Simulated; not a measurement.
**SbAs: single points about a listed cell**

How do energy, forces, pressure and gap of SbAs change under moves of single atoms, random distortions, further strains and shifts, swapped elements? Each case is one self-consistent run.

Computed with an electronic-structure code (DFT PBE, scalar-relativistic, plane waves, PAW, unless a step's input says otherwise).

1 further run of the same task is left out (set aside as unsound or not needed).

### 1 The system as given

Symmetry: R-3m, No. 166, trigonal system. The conventional cell has a = 4.025 Å, b = 4.025 Å, c = 10.837 Å, α = 90.00°, β = 90.00°, γ = 120.00°. Around Sb (site symmetry -3m) lie 6 As at 2.94 Å. As (site symmetry -3m) is surrounded by 6 Sb at 2.94 Å.

Coordinates:

```xyz
2
Lattice="2.0127 1.1621 3.6123 -2.0127 1.1621 3.6123 0.0000 -2.3241 3.6123" Properties=species:S:1:pos:R:3 pbc="T T T"
Sb    0.0000    0.0000    5.4185
As    0.0000    0.0000    0.0000
```

The structure comes from the Crystallography Open Database.

### 2 Random moves and strain, cell strained

What differs from the listed cell: strain xx, yy, zz, yz, xz, xy = +0.0, +2.9, -0.2, +0.0, -0.3, -0.6 %; atoms moved by 0.06 Å root mean square, at most 0.06 Å.

input.yaml reads:

```yaml
crystal:
  lattice:
    - [1.9952549768, 1.1821891163, 3.596343958]
    - [-2.0320139632, 1.2059395528, 3.6091852958]
    - [0.0021889882, -2.3931136846, 3.6043682712]
  atoms:
    - { symbol: Sb, position: [0.4969746849, 0.5147116221, 0.5013468323] }
    - { symbol: As, position: [0.0030253151, -0.0147116221, -0.0013468323] }
basis:
  ecutwfc: 420
kpoints:
  mp_grid: { grid: [12, 12, 12] }
hamiltonian:
  xc: pbe
scf:
  occupations: { method: gaussian, width: 0.1 }
output:
  forces: true
  stress: true
  eigenvalues: true
  populations: true
  write_density: true
  write_potential: true
  elf: true
  volumetric_format: npy
```

Command:

```sh
$ dft run input.yaml --threads 1 --pin off --max-ram 1331MiB --backend cpu --events-out ev --progress --plain --runs-dir out
```

What it wrote:

```text
Warning: RAYON_NUM_THREADS=1 ignored (pool sized by the plan → 1); use --threads N
Engine: dft, x86_64-unknown-linux-gnu
Pseudopotentials: kind: paw
Pseudopotential: Sb, paw, valence charge 15, recommended cutoff 420 eV (normal), Sb.paw
Pseudopotential: As, paw, valence charge 15, recommended cutoff 420 eV (normal), As.paw
Functional definition: PBE
  parameter kappa = 0.804
  parameter beta = 0.06672455060314922
  exchange = pbe_x(kappa = kappa, mu = beta*pi^2/3)
  correlation = pbe_c(beta = beta)
Crystal: 2 atoms, lattice volume = 52.053 Å³
Basis set: ecut = 420 eV, 1007 PW (Γ), exchange–correlation on 60×60×60 points (8 copies of the dense FFT grid, shifted against one another)
Bands: 19, of which v1, the nominal top of the filled ones, is band 15 counted from 1 (14 counted from 0)
Symmetry: 1 space group operations
Space group: P1 (ITA 1), of the structure as read, at distance tolerance 3.7e-5 Å
k-points: 868 of 1728 (time reversal used)
Non-local potential: Sb, projectors of the file, l = 0: 2, l = 1: 2, l = 2: 2, l = 3: 2
Non-local potential: As, projectors of the file, l = 0: 2, l = 1: 2, l = 2: 3, l = 3: 1
PAW form: soft (Blöchl's): semilocal exchange-correlation on the pseudo side does not see the compensation charge
PAW one-centre angular grid: Sb, 590 points (default); XC on 64 Gauss nodes
PAW one-centre angular grid: As, 590 points (default); XC on 64 Gauss nodes
Initial density: superposition of atomic densities (neutral atoms: chi_scale 0, normalization atom), corrected by the library's trained network
Initial wavefunctions: pseudopotential atomic-orbital guess
Functional: x = pbe(κ = 0.804, μ = 0.2195149727645171), c = pbe(β = 0.06672455060314922)
SCF iter   1: F=—  HF=-11340.500834 eV  |F-HF|=—  |Δ(HF+E_count)|=         —  Δρ=1.60e-3  dr2=1.59e-3  ethr=1.77e-3  ⟨swp⟩=5.7  Hψ=81186  notcnv=0
preconditioner: auto → Kerker (q_TF=auto, 2.489 Å⁻¹)  [metal: Δε(μ)=0.005 eV  Ē_g=9.079 eV  σ=0.100 eV  W_gap=0.03  n_scr=14 (ndim 8)  ℏωp=16.3 eV  f_vac=0.002  D(μ)=0.87/eV (n_scr^D=0)]
SCF iter   2: F=—  HF=-11340.499569 eV  |F-HF|=—  |Δ(HF+E_count)|=   1.27e-3  Δρ=8.08e-4  dr2=3.04e-4  ethr=5.28e-6  ⟨swp⟩=2.3  Hψ=32362  notcnv=0
SCF iter   3: F=—  HF=-11340.499619 eV  |F-HF|=—  |Δ(HF+E_count)|=   5.01e-5  Δρ=2.60e-4  dr2=2.70e-5  ethr=1.01e-6  ⟨swp⟩=3.0  Hψ=29620  notcnv=0
SCF iter   4: F=—  HF=-11340.499622 eV  |F-HF|=—  |Δ(HF+E_count)|=   3.28e-6  Δρ=1.03e-4  dr2=5.46e-6  ethr=9.02e-8  ⟨swp⟩=2.0  Hψ=29406  notcnv=0
SCF iter   5: F=—  HF=-11340.499623 eV  |F-HF|=—  |Δ(HF+E_count)|=   1.03e-6  Δρ=3.58e-5  dr2=1.14e-6  ethr=1.82e-8  ⟨swp⟩=2.0  Hψ=29529  notcnv=0
SCF iter   6: F=-11340.499623 eV  HF=-11340.499623 eV  |F-HF|=2.58e-8  |Δ(HF+E_count)|=   6.83e-8  Δρ=1.12e-5  dr2=9.69e-8  ethr=3.33e-10  ⟨swp⟩=6.7  Hψ=100822  notcnv=0
SCF 1 converged in 6 iterations: F = -11340.499623 eV  dr2 = 9.69e-8
SCF converged after 6 iterations
Free energy (F): -11340.499623 eV
Harris-Foulkes:  -11340.499623 eV  (|F-HF|=2.58e-8)
Internal energy: -11340.495324 eV  (E = F + TS)
E sigma→0 (E₀):  -11340.497473 eV
Entropy (-TS):   -0.004299 eV (-2.150 meV/atom)
Fermi energy:    9.926113 eV
--- Per-component energies (eV) ---
  E_band       = -406.183683
  E_kinetic    = 307.620282
  E_local      = -3253.008452  (includes V_loc(G=0)·N_el)
  E_nonlocal   = -309.155857
  E_hartree    = 1641.652735
  E_xc         = -216.998304
  E_vxc        = -174.554595  (∫ρ·V_xc dr)
  E_paw        = -6409.343522  (= ΣΔE_a)
  E_vpaw       = -260.389896  (= ΣTr[D̂ρ^β])
  E_aug_tail   = 0.000007  (compensation charges beyond the density's cutoff)
  E_ewald      = -3101.262212
  E_smearing   = -0.004299  (= −TS)
  E_closure    = -0.000000  (closes the sum)
  Σ components = -11340.499623   (vs F -11340.499623, Δ=0.00e0)
--- Forces (eV/Å), atoms counted from 1 ---
  atom   1  Sb    -0.13242726     0.07972182     0.43725142
  atom   2  As     0.13242898    -0.07972207    -0.43726015
  max |Σ_I F_I| component: 8.74e-6 eV/Å
--- Stress (GPa, compression-positive) ---
        0.061250       0.188985      -0.207638
        0.188985      -2.273873      -0.505302
       -0.207638      -0.505302      -4.263198
  P = ⅓ Tr σ = -2.1586 GPa (-21.586 kbar)
--- Band table (eV; the first three rows and the last of 868) ---
  k-point 0: bands = ["-25.7455", "-25.7432", "-25.7413", "-25.7279", "-25.7271", "-19.3168", "-19.3139", "-19.3130", "-19.3112", "-19.3092", "-3.2700", "4.6378", "7.6434", "8.5301", "8.6597", "13.1673", "13.3727", "13.7209", "14.9868"]
  k-point 1: bands = ["-25.7454", "-25.7432", "-25.7413", "-25.7278", "-25.7270", "-19.3165", "-19.3138", "-19.3131", "-19.3111", "-19.3094", "-3.1914", "4.3248", "7.7539", "8.5866", "8.6594", "12.8136", "13.0737", "13.4460", "15.1072"]
  k-point 2: bands = ["-25.7453", "-25.7431", "-25.7412", "-25.7278", "-25.7269", "-19.3159", "-19.3140", "-19.3129", "-19.3103", "-19.3099", "-2.9572", "3.5618", "7.9309", "8.6713", "8.7754", "12.0443", "12.3905", "12.7793", "15.4205"]
  k-point 867: bands = ["-25.7451", "-25.7426", "-25.7406", "-25.7277", "-25.7269", "-19.3172", "-19.3142", "-19.3132", "-19.3099", "-19.3069", "-1.2619", "-0.0475", "9.1614", "9.3905", "10.0160", "10.1755", "10.4748", "11.0382", "18.3676"]
--- Löwdin populations: 2 sites ---
  site symbol       q [e]
     0     Sb     14.6562
     1     As     15.2745
  spilling = 0.002312 (of n_electrons = 30.000000)
```

Wall time 50 s (1 thread of an x86-64 CPU, shared host); peak memory 1.1 GiB.

By site:

```csv
atom,Löwdin electrons
Sb1,14.66
As2,15.27
```

Density in a lattice plane of the grid's cell (edges 4.28 and 4.33 Å, at 0.515 of the third edge), which holds Sb.

Values in e/Å³, 12 rows by 12 columns:
```
 0.07  0.10  0.13  0.16  0.15  0.12  0.09  0.07  0.06  0.06  0.06  0.06
 0.08  0.12  0.19  0.27  0.30  0.25  0.17  0.11  0.08  0.06  0.06  0.06
 0.08  0.14  0.26  0.49  0.72  0.69  0.42  0.22  0.12  0.08  0.06  0.06
 0.08  0.13  0.30  0.75  2.05  3.30  1.91  0.63  0.25  0.12  0.07  0.06
 0.07  0.11  0.25  0.75  3.52 10.87 10.52  2.96  0.63  0.22  0.10  0.07
 0.07  0.09  0.17  0.46  2.11 11.03 21.94 10.34  1.90  0.42  0.16  0.09
 0.08  0.08  0.11  0.24  0.70  3.16 10.51 10.15  3.15  0.69  0.25  0.12
 0.10  0.08  0.09  0.14  0.28  0.68  1.94  3.13  1.87  0.70  0.30  0.15
 0.11  0.09  0.09  0.10  0.14  0.24  0.43  0.68  0.69  0.46  0.26  0.16
 0.10  0.10  0.09  0.09  0.09  0.11  0.16  0.23  0.27  0.25  0.18  0.13
 0.09  0.09  0.10  0.10  0.09  0.08  0.09  0.11  0.13  0.13  0.11  0.09
 0.07  0.09  0.10  0.11  0.10  0.08  0.07  0.07  0.07  0.08  0.07  0.07
```
Columns run along the first of these edges and rows up along the second, over one cell in 12 and 12 even steps from the bottom left corner. Atoms in the plane (fractional): Sb at (0.50, 0.50).

ELF in the same plane.

Values, 12 rows by 12 columns:
```
0.11 0.20 0.32 0.38 0.37 0.27 0.15 0.10 0.10 0.12 0.11 0.10
0.15 0.28 0.41 0.42 0.41 0.40 0.34 0.21 0.14 0.13 0.13 0.12
0.17 0.34 0.42 0.38 0.35 0.35 0.36 0.36 0.25 0.16 0.13 0.12
0.14 0.33 0.42 0.36 0.23 0.16 0.25 0.34 0.36 0.26 0.14 0.10
0.10 0.25 0.42 0.37 0.15 0.01 0.02 0.19 0.34 0.36 0.21 0.10
0.09 0.15 0.38 0.40 0.25 0.01 0.00 0.02 0.25 0.37 0.34 0.15
0.14 0.13 0.25 0.42 0.37 0.18 0.01 0.01 0.17 0.35 0.41 0.28
0.23 0.17 0.19 0.31 0.43 0.37 0.26 0.17 0.25 0.36 0.42 0.37
0.28 0.24 0.22 0.22 0.31 0.41 0.40 0.37 0.37 0.39 0.44 0.39
0.25 0.25 0.26 0.22 0.19 0.24 0.36 0.41 0.42 0.42 0.41 0.32
0.16 0.20 0.25 0.24 0.18 0.13 0.14 0.22 0.29 0.31 0.26 0.19
0.11 0.17 0.25 0.28 0.23 0.14 0.09 0.09 0.13 0.15 0.13 0.10
```
Columns run along the first of these edges and rows up along the second, over one cell in 12 and 12 even steps from the bottom left corner. Atoms in the plane (fractional): Sb at (0.50, 0.50).

Both are smooth fields of the valence electrons: close to the nuclei they are not physical.

Outside the cores ELF peaks at 0.68 beside As, off the lines to its neighbours, 0.9 Å from As; 0.68 in the shell around As, 0.9 Å from As; 0.68 on the As–Sb line, 1.2 Å from As.

### 3 One element swapped, cell strained: As → Bi, first probe

What differs from the listed cell: Bi takes all sites of As, and lengths are scaled by 1.067 as a first guess of the size; strain xx, yy, zz, yz, xz, xy = -0.5, -0.5, -0.5, +0.0, +0.0, +0.0 %.

input.yaml reads:

```yaml
crystal:
  lattice:
    - [2.1377284414, 1.2342180911, 3.836633935]
    - [-2.1377284414, 1.2342180911, 3.836633935]
    - [0.0, -2.4684361823, 3.836633935]
  atoms:
    - { symbol: Sb, position: [0.5, 0.5, 0.5] }
    - { symbol: Bi, position: [0.0, 0.0, 0.0] }
basis:
  ecutwfc: 420
kpoints:
  mp_grid: { grid: [6, 6, 6] }
hamiltonian:
  xc: pbe
scf:
  occupations: { method: gaussian, width: 0.1 }
output:
  forces: true
  stress: true
  eigenvalues: true
```

Command:

```sh
$ dft run input.yaml --threads 1 --pin off --max-ram 1331MiB --backend cpu --events-out ev --progress --plain --runs-dir out
```

What it wrote, cut to the lines that bear on the results:

```text
[...]
SCF converged after 6 iterations
Free energy (F): -18880.860827 eV
[...]
E sigma→0 (E₀):  -18880.858607 eV
Entropy (-TS):   -0.004440 eV (-2.220 meV/atom)
Fermi energy:    10.932801 eV
[...]
--- Forces (eV/Å), atoms counted from 1 ---
  atom   1  Sb     0.00000000     0.00000000     0.00000000
  atom   2  Bi     0.00000000     0.00000000     0.00000000
[...]
--- Stress (GPa, compression-positive) ---
        5.062172      -0.000000      -0.000000
       -0.000000       5.062172       0.000000
        0.000000       0.000000       2.817724
  P = ⅓ Tr σ = 4.3140 GPa (43.140 kbar)
--- Band table (eV; the first three rows and the last of 32) ---
  k-point 0: bands = ["-18.0342", "-18.0342", "-18.0308", "-18.0078", "-18.0078", "-12.0964", "-12.0939", "-12.0939", "-12.0850", "-12.0850", "-2.3402", "5.1263", "8.5607", "9.7102", "9.7102", "14.1551", "14.1551", "14.5555", "15.3692"]
[...]
```

It took 1.2 s on 1 thread of an x86-64 CPU, shared host; peak memory 0.41 GiB.

### 4 One element swapped, cell strained: As → Bi

Edit input.yaml of step 3 so:

```diff
@@ -11,3 +11,3 @@
 kpoints:
-  mp_grid: { grid: [6, 6, 6] }
+  mp_grid: { grid: [12, 12, 12] }
 hamiltonian:
```

Command:

```sh
$ dft run input.yaml --threads 1 --pin off --max-ram 1331MiB --backend cpu --events-out ev --progress --plain --runs-dir out
```

What it wrote, cut to the lines that bear on the results:

```text
Warning: RAYON_NUM_THREADS=1 ignored (pool sized by the plan → 1); use --threads N
[...]
[... 2 set-up lines as earlier in the session ...]
Pseudopotential: Bi, paw, valence charge 15, recommended cutoff 420 eV (normal), Bi.paw
[... 1 set-up line as earlier in the session ...]
[...]
Crystal: 2 atoms, lattice volume = 60.736 Å³
Basis set: ecut = 420 eV, 1183 PW (Γ), exchange–correlation on 64×64×64 points (8 copies of the dense FFT grid, shifted against one another)
Bands: 19, of which v1, the nominal top of the filled ones, is band 15 counted from 1 (14 counted from 0)
Symmetry: 12 space group operations
Space group: R-3m (ITA 166), of the structure as read, at distance tolerance 3.9e-5 Å
k-points: 189 of 1728
[...]
SCF iter   1: F=—  HF=-18880.881257 eV  |F-HF|=—  |Δ(HF+E_count)|=         —  Δρ=9.82e-4  dr2=8.84e-4  ethr=1.77e-3  ⟨swp⟩=5.8  Hψ=17932  notcnv=0
[...]
SCF iter   6: F=-18880.879506 eV  HF=-18880.879506 eV  |F-HF|=4.46e-8  |Δ(HF+E_count)|=   1.77e-8  Δρ=1.15e-5  dr2=6.79e-8  ethr=3.33e-10  ⟨swp⟩=6.1  Hψ=16939  notcnv=0
[...]
SCF converged after 6 iterations
Free energy (F): -18880.879506 eV
[...]
E sigma→0 (E₀):  -18880.877242 eV
Entropy (-TS):   -0.004527 eV (-2.264 meV/atom)
Fermi energy:    10.846155 eV
[...]
--- Forces (eV/Å), atoms counted from 1 ---
  atom   1  Sb     0.00000000     0.00000000     0.00000000
  atom   2  Bi    -0.00000000     0.00000000     0.00000000
[...]
--- Stress (GPa, compression-positive) ---
        4.794694      -0.000000      -0.000000
        0.000000       4.794694       0.000000
        0.000000       0.000000       3.022101
  P = ⅓ Tr σ = 4.2038 GPa (42.038 kbar)
--- Band table (eV; the first three rows and the last of 189) ---
  k-point 0: bands = ["-18.0462", "-18.0462", "-18.0411", "-18.0239", "-18.0239", "-12.0850", "-12.0847", "-12.0847", "-12.0766", "-12.0766", "-2.3387", "5.1240", "8.5611", "9.7085", "9.7085", "14.1540", "14.1540", "14.5574", "15.3702"]
[...]
```

Wall time 5.9 s (1 thread of an x86-64 CPU, shared host); peak memory 0.53 GiB.

(Part 1 of 2 ends here.)
